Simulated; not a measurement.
**W(CH)Cl3 (CHCl3W): a spread of methods and bases**

How do the results and run time of W(CH)Cl3 (CHCl3W) respond when the settings are drawn wide?

The runs use an electronic-structure code, Gaussian basis; the settings change from run to run.

## Step 1: The geometry

The geometry comes from an earlier relaxation with PBE-D4/def2-SVP; it is a stationary point. W takes a core potential in def2 sets; no spin-orbit term is included.

6 atoms, charge 0, spin multiplicity 1.

Atoms are counted from 1 here; the program's logs count them from 0.

Bond lengths: W1–C2 1.753 Å, W1–Cl4 2.282 Å, W1–Cl5 2.282 Å, W1–Cl6 2.282 Å, C2–H3 1.100 Å. Angles: C2–W1–Cl4 103.8°, C2–W1–Cl5 103.8°, C2–W1–Cl6 103.8°, Cl4–W1–Cl5 114.5°, Cl4–W1–Cl6 114.5°, Cl5–W1–Cl6 114.5°, W1–C2–H3 180.0°.

As a file:

```xyz
6

W    -0.00670   -0.00326   -0.49539
C     0.01713    0.00823    1.25734
H     0.03219    0.01552    2.35771
Cl    2.20193   -0.00174   -1.07011
Cl   -1.12684    1.90983   -1.03730
Cl   -1.11770   -1.92858   -1.01226
```

## Step 2: LC-wPBE/def2-SVPD

Set apart from the defaults: charge +1, multiplicity 2, restricted open-shell orbitals, atoms shaken by 0.15 Å, finite nuclei, a point charge of -1.00 e beside it.

File in.yaml:

```yaml
crystal:
  periodic: [false, false, false]
  atoms:
    - {symbol: W, position_ang: [-0.058935, -0.009702, -0.204535]}
    - {symbol: C, position_ang: [-0.045179, -0.094045, 0.965978]}
    - {symbol: H, position_ang: [0.072816, 0.009229, 2.252774]}
    - {symbol: Cl, position_ang: [2.251970, -0.408427, -1.101416]}
    - {symbol: Cl, position_ang: [-1.345329, 1.917885, -1.228476]}
    - {symbol: Cl, position_ang: [-1.125665, -2.161402, -0.890570]}
basis:
  gaussian: {orbitals: def2-SVPD, nuclear_model: gaussian, point_charges: [{charge: -1.00, position_ang: [6.034, 0.251, 0.291]}]}
total_charge: 1
magnetization: {spin_polarized: false, initial_magnetization: 1}
hamiltonian: {xc: {name: LC-wPBE}}
scf: {omitted_lower_state_checks: [starts]}
output: {forces: true}
```

The run is started by

```console
$ dft run in.yaml --threads 4 --pin off --events-out ev --progress --plain --max-ram 3916MiB
```

What it wrote (excerpt; [...] marks lines left out):

```text
Functional definition: LC-wPBE
  name "LC-wPBE"
  cite "Vydrov & Scuseria, J. Chem. Phys. 125, 234109 (2006) doi:10.1063/1.2409292"
  cite "Heyd & Scuseria, J. Chem. Phys. 120, 7274 (2004) doi:10.1063/1.1668634"
  cite "Ernzerhof & Perdew, J. Chem. Phys. 109, 3313 (1998) doi:10.1063/1.476928"
  cite "Perdew, Burke & Ernzerhof, Phys. Rev. Lett. 77, 3865 (1996) doi:10.1103/PhysRevLett.77.3865"
  parent pbe
[...]
1377 factors; their error is unknown
516 factors; integrals over basis functions are off by at most 4.1e-5 eV
[...]
mean field -40395.03989072 eV, -1484.4903352425 hartree, gradient 5.5e-6 eV, S^2 0.750000; 0 other end points of the search recorded, 0 dependent functions left out
[...]
reference -40395.03989074 eV, -1484.4903352432 hartree; 36, 35 occupied and 108, 109 virtual orbitals, 1377 factors
Total energy: -40395.03989074 eV, -1484.4903352432 hartree
Atom 0 at    -0.058935    -0.009702    -0.204535 Å, force    -2.844681     6.596721  -119.852195 eV/Å
Atom 1 at    -0.045179    -0.094045     0.965978 Å, force     1.297405    -6.982964   120.232696 eV/Å
Atom 2 at     0.072816     0.009229     2.252774 Å, force    -0.471139    -0.441683    -3.776650 eV/Å
Atom 3 at     2.251970    -0.408427    -1.101416 Å, force     0.109616     0.210440     0.407958 eV/Å
Atom 4 at    -1.345329     1.917885    -1.228476 Å, force     1.321282    -1.862168     1.894947 eV/Å
Atom 5 at    -1.125665    -2.161402    -0.890570 Å, force     1.275919     2.566592     1.205265 eV/Å
Dipole moment:     1.646009    -0.050147     0.986962 e Å
Checks for a lower state left out: starts
```

Wall time 13 s (4 threads of Arm Neoverse V2, shared host); peak memory 0.62 GiB.

Largest force 120.442 eV/Å.

## Step 3: B2PLYP/def2-mTZVP

Options: atoms shaken by 0.08 Å, the search for lower states set to full.

File in.yaml:

```yaml
crystal:
  periodic: [false, false, false]
  atoms:
    - {symbol: W, position_ang: [-0.038063, 0.080420, -0.541916]}
    - {symbol: C, position_ang: [-0.071435, -0.014014, 1.070615]}
    - {symbol: H, position_ang: [0.059016, -0.040525, 2.429073]}
    - {symbol: Cl, position_ang: [2.237065, -0.039299, -1.088121]}
    - {symbol: Cl, position_ang: [-1.110815, 2.073920, -1.027089]}
    - {symbol: Cl, position_ang: [-1.083270, -2.002057, -0.945589]}
basis:
  gaussian: {orbitals: def2-mTZVP}
hamiltonian: {xc: {name: B2PLYP}}
scf: {lower_state_search: full}
output: {forces: true}
```

Same command.

What it wrote (excerpt; [...] marks lines left out):

```text
Functional definition: B2PLYP
  name "B2PLYP"
  cite "Grimme, J. Chem. Phys. 124, 034108 (2006) doi:10.1063/1.2148954"
  cite "Becke, Phys. Rev. A 38, 3098 (1988) doi:10.1103/PhysRevA.38.3098"
  cite "Lee, Yang & Parr, Phys. Rev. B 37, 785 (1988) doi:10.1103/PhysRevB.37.785"
[...]
1175 factors; integrals over basis functions are off by at most 9.7e-4 eV
[...]
mean field -40423.64907522 eV, -1485.5417033809 hartree, gradient 1.8e-6 eV, S^2 0.000000; 3 other end points of the search recorded, 0 dependent functions left out
16 core orbitals not correlated: weight in the atoms' cores, before any rotation towards them, 1.000 or more for the frozen orbitals, at most 0.000 for the correlated occupied ones
reference -40423.64926063 eV, -1485.5417101945 hartree; 20, 20 occupied and 88, 88 virtual orbitals, 1175 factors
second order -30.57701851 eV of doubles, -0.00000000 eV of singles
[...]
Total energy: -40431.90505563 eV, -1485.8451050647 hartree
Atom 0 at    -0.038063     0.080420    -0.541916 Å, force     0.145554    -0.785564    -9.257136 eV/Å
Atom 1 at    -0.071435    -0.014014     1.070615 Å, force     0.817164    -0.018870    13.703326 eV/Å
Atom 2 at     0.059016    -0.040525     2.429073 Å, force    -0.601842     0.015540    -4.623957 eV/Å
Atom 3 at     2.237065    -0.039299    -1.088121 Å, force    -0.767448     0.145466     0.262055 eV/Å
Atom 4 at    -1.110815     2.073920    -1.027089 Å, force     0.104908    -0.284953     0.071255 eV/Å
Atom 5 at    -1.083270    -2.002057    -0.945589 Å, force     0.301664     0.928380    -0.155544 eV/Å
Dipole moment:     0.002277     0.071422     0.250742 e Å
```

Run time: 11 s. Hardware: 4 threads of Arm Neoverse V2, shared host.

Largest force 13.728 eV/Å, dipole 1.25 D.

## Step 4: B3LYP5/def2-SVPD

Options: charge -1, multiplicity 2.

File in.yaml:

```yaml
crystal:
  periodic: [false, false, false]
  atoms:
    - {symbol: W, position_ang: [-0.006704, -0.003262, -0.495391]}
    - {symbol: C, position_ang: [0.017132, 0.008234, 1.257345]}
    - {symbol: H, position_ang: [0.032194, 0.015523, 2.357707]}
    - {symbol: Cl, position_ang: [2.201925, -0.001738, -1.070106]}
    - {symbol: Cl, position_ang: [-1.126844, 1.909830, -1.037301]}
    - {symbol: Cl, position_ang: [-1.117703, -1.928578, -1.012264]}
basis:
  gaussian: {orbitals: def2-SVPD}
total_charge: -1
magnetization: {spin_polarized: true, initial_magnetization: 1}
hamiltonian: {xc: {name: B3LYP5}}
scf: {omitted_lower_state_checks: [starts]}
```

Launched as before.

What it wrote (excerpt; [...] marks lines left out):

```text
Functional definition: B3LYP5
  name "B3LYP5"
  cite "Stephens, Devlin, Chabalowski & Frisch, J. Phys. Chem. 98, 11623 (1994) doi:10.1021/j100096a001"
  cite "Becke, Phys. Rev. A 38, 3098 (1988) doi:10.1103/PhysRevA.38.3098"
  cite "Lee, Yang & Parr, Phys. Rev. B 37, 785 (1988) doi:10.1103/PhysRevB.37.785"
  cite "Vosko, Wilk & Nusair, Can. J. Phys. 58, 1200 (1980) doi:10.1139/p80-159"
[...]
1336 factors; integrals over basis functions are off by at most 1.4e-3 eV
[...]
mean field -40433.91876738 eV, -1485.9191076067 hartree, gradient 5.2e-6 eV, S^2 0.758195; 1 other end points of the search recorded, 0 dependent functions left out
reference -40433.91901669 eV, -1485.9191167686 hartree; 37, 36 occupied and 107, 108 virtual orbitals, 1336 factors
Total energy: -40433.91901669 eV, -1485.9191167686 hartree
Checks for a lower state left out: starts
```

Run time: 46 s. Hardware: 4 threads of Arm Neoverse V2, shared host; peak memory 0.82 GiB.

⟨S²⟩ 0.758.

## Step 5: RPBE/def2-mTZVP

Options: charge +1, multiplicity 2, relativity set to scalar, the search for lower states set to full.

Edit in.yaml of step 4 so:

```diff
@@ -10,6 +10,7 @@
 basis:
-  gaussian: {orbitals: def2-SVPD}
-total_charge: -1
+  gaussian: {orbitals: def2-mTZVP}
+total_charge: 1
 magnetization: {spin_polarized: true, initial_magnetization: 1}
-hamiltonian: {xc: {name: B3LYP5}}
-scf: {omitted_lower_state_checks: [starts]}
+hamiltonian: {xc: {name: RPBE}, pseudopotentials: {relativity: scalar}}
+scf: {lower_state_search: full}
+output: {forces: true}
```

Same command.

What it wrote (excerpt; [...] marks lines left out):

```text
Functional definition: RPBE
  name "RPBE"
  cite "Hammer, Hansen & Nørskov, Phys. Rev. B 59, 7413 (1999) doi:10.1103/PhysRevB.59.7413"
  cite "Perdew, Burke & Ernzerhof, Phys. Rev. Lett. 77, 3865 (1996) doi:10.1103/PhysRevLett.77.3865"
[...]
1257 factors; their error is unknown
[...]
mean field -40542.92227809 eV, -1489.9249127401 hartree, gradient 5.1e-6 eV, S^2 0.754256; 22 other end points of the search recorded, 0 dependent functions left out
[...]
reference -40542.92231819 eV, -1489.9249142138 hartree; 36, 35 occupied and 88, 89 virtual orbitals, 1257 factors
Total energy: -40542.92231819 eV, -1489.9249142138 hartree
Relativity: scalar
Atom 0 at    -0.006704    -0.003262    -0.495391 Å, force     0.415923    -0.024254    -3.856395 eV/Å
Atom 1 at     0.017132     0.008234     1.257345 Å, force     0.086921     0.021707     3.277974 eV/Å
Atom 2 at     0.032194     0.015523     2.357707 Å, force     0.010012    -0.001195    -0.172303 eV/Å
Atom 3 at     2.201925    -0.001738    -1.070106 Å, force    -0.821408     0.000526     0.377745 eV/Å
Atom 4 at    -1.126844     1.909830    -1.037301 Å, force     0.155731    -0.609678     0.190448 eV/Å
Atom 5 at    -1.117703    -1.928578    -1.012264 Å, force     0.152821     0.612894     0.182532 eV/Å
Dipole moment:     0.144419     0.002697     0.361441 e Å
```

It took 41 s on 4 threads of Arm Neoverse V2, shared host.

Largest force 3.879 eV/Å, ⟨S²⟩ 0.754.

## Step 6: The runs in one table

```csv
level,charge,multiplicity,geometry,functions,energy (eV),time
LC-wPBE/def2-SVPD,1,2,"shaken, point charge",144,-40395.040,13 s
B2PLYP/def2-mTZVP,0,1,shaken,124,-40431.905,11 s
B3LYP5/def2-SVPD,-1,2,relaxed,144,-40433.919,46 s
RPBE/def2-mTZVP,1,2,relaxed,124,-40542.922,41 s
```

## Step 7: What came out

| quantity | value |
| --- | --- |
| runs | 4 |
| quickest | B2PLYP/def2-mTZVP, 11 s |
| slowest | B3LYP5/def2-SVPD, 46 s |

**Reading.** The runs differ in state or geometry as well as level, so their energies can't be set against each other. Run time spans a factor of 4, from B2PLYP/def2-mTZVP to B3LYP5/def2-SVPD. The jobs differ in tasks and options as well as level.
